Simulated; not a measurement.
# FePt (P4/mmm): comparison of magnetic orders in Python

The task is a comparison of magnetic orders, for FePt (P4/mmm).

Program: an electronic-structure code through its Python package. Level of theory: DFT PBE, plane waves, PAW. These are calculated values, not measurements.

### 1 The structure

Symmetry: P4/mmm, No. 123, tetragonal system. The conventional cell has a = 2.724 Å, b = 2.724 Å, c = 3.720 Å, α = 90.00°, β = 90.00°, γ = 90.00°. Around Fe (site symmetry 4/mmm) lie 8 Pt at 2.68 Å and 4 Fe at 2.72 Å. Pt (site symmetry 4/mmm) has 8 Fe at 2.68 Å and 4 Pt at 2.72 Å as nearest neighbours.

No structure file is read: the coordinates are typed or built in the script.

### 2 Script

Contents of orders_fept.py:

```python
# -*- coding: utf-8 -*-
"""Magnetic orders of FePt compared."""

import dft
import numpy as np


def count_gap(report):
    # lowest empty less highest filled band, counting bands; zero where they overlap
    return max(report.get("gap_by_band_count_ev") or 0.0, 0.0)

CELL = [
    [2.7235, 0.0, 0.0],
    [0.0, 5.447, 0.0],
    [0.0, 0.0, 3.72],
]
ATOMS = [
    ("Fe", [0.0, 0.0, 0.0]),
    ("Pt", [0.5, 0.25, 0.5]),
    ("Fe", [0.0, 0.5, 0.0]),
    ("Pt", [0.5, 0.75, 0.5]),
]


def with_moments(moments):
    crystal = dft.Crystal(lattice=dft.Lattice.of(CELL))
    for (symbol, position), moment in zip(ATOMS, moments):
        crystal = crystal.atom(symbol, position, moment=moment or None)
    return crystal

# starting moments in muB, one an atom
orders = {
    "FM": [3.5, 0, 3.5, 0],
    "AFM": [3.5, 0, -3.5, 0],
}

rows = []
for label, moments in orders.items():
    model = (
        with_moments(moments).calculation()
        .basis(470)
        .kpoints(length=25)
        .occupations(dft.OccupationsMethod.FERMI_DIRAC)
        .spin("collinear")
        .band_table()
    )
    rep = model.run(threads=1, pin="off").report
    rows.append((label, rep["free_energy_ev"], rep["magnetization_mub"], rep["absolute_magnetization_mub"], max(abs(m) for m in rep["site_moments_mub"]), count_gap(rep)))
    print(label, "site moments:", [round(m, 2) for m in rep["site_moments_mub"]])

lowest = min(row[1] for row in rows)
rows = [(row[0], 1000 * (row[1] - lowest) / 2, *row[2:]) for row in sorted(rows, key=lambda row: row[1])]
lines = [",".join(["order", "meV/magnetic atom", "net muB", "absolute muB", "largest site muB", "gap by band count eV"])] + [",".join(f"{v:.4f}" if isinstance(v, float) else str(v) for v in row) for row in rows]
print("\n".join(lines))
with open("orders.csv", "w") as handle:
    handle.write("\n".join(lines) + "\n")
print("lowest of these starts:", rows[0][0])
```

### 3 Running it

The run is started by

```console
python orders_fept.py
```

Standard output:

```text
FM site moments: [2.95, 0.39, 2.95, 0.39]
AFM site moments: [2.9, 0.0, -2.9, -0.0]
order,meV/magnetic atom,net muB,absolute muB,largest site muB,gap by band count eV
FM,0.0000,6.5533,6.8993,2.9529,0.0000
AFM,14.9778,0.0000,6.1837,2.9045,0.0000
lowest of these starts: FM
```

Wall time 36 s (1 thread of Arm Neoverse V2, shared host); peak memory 0.62 GiB.

### 4 What the script built

Run 2 starts from these 4 atoms:

```xyz
4
Lattice="2.724 0.000 0.000 0.000 5.447 0.000 0.000 0.000 3.720" Properties=species:S:1:pos:R:3 pbc="T T T"
Fe    0.000    0.000    0.000
Pt    1.362    1.362    1.860
Fe    0.000    2.724    0.000
Pt    1.362    4.085    1.860
```

Lines on the test bed's own set-up are left out of the output.

A comment line of the script is reworded here; the code is as run.

### 5 What each run gave

From the records of these 2 runs:

| run | order | energy from run 1 (meV/atom) | moment (μB/cell) | SCF cycles | CPU time (s) |
| --- | --- | --- | --- | --- | --- |
| 1 | FM | 0.00 | 6.55 | 12 | 22 |
| 2 | AFM | 7.49 | 0.00 | 11 | 14 |

Energies are free energies F = E - TS of the smeared occupations. 

### 6 Outcome

| quantity | value |
| --- | --- |
| runs compared | 2 |
| lowest | run 1 (FM) |
| next above it by | 7.5 meV/atom |

**Reading.** In order of energy: ferromagnetic (+0.0 meV an atom, largest site moment 2.95 μB) and antiferro- or ferrimagnetic (+7.5 meV an atom, largest site moment 2.90 μB). These are the states reached from the starts typed. What to keep in mind:
- The magnetic order follows from the starting moments and needn't be the lowest.
- For a metal this k-point mesh is coarse: on a finer one energies can move by several to tens of meV an atom and pressures by half a GPa or more, differences at one mesh by less.
- No functional is typed, so the default, PBE, holds.
- Each row is the state reached from that start at the given structure, not necessarily the lowest of its order; other orders weren't tried. Spin-orbit coupling is left out, though heavy elements are present.
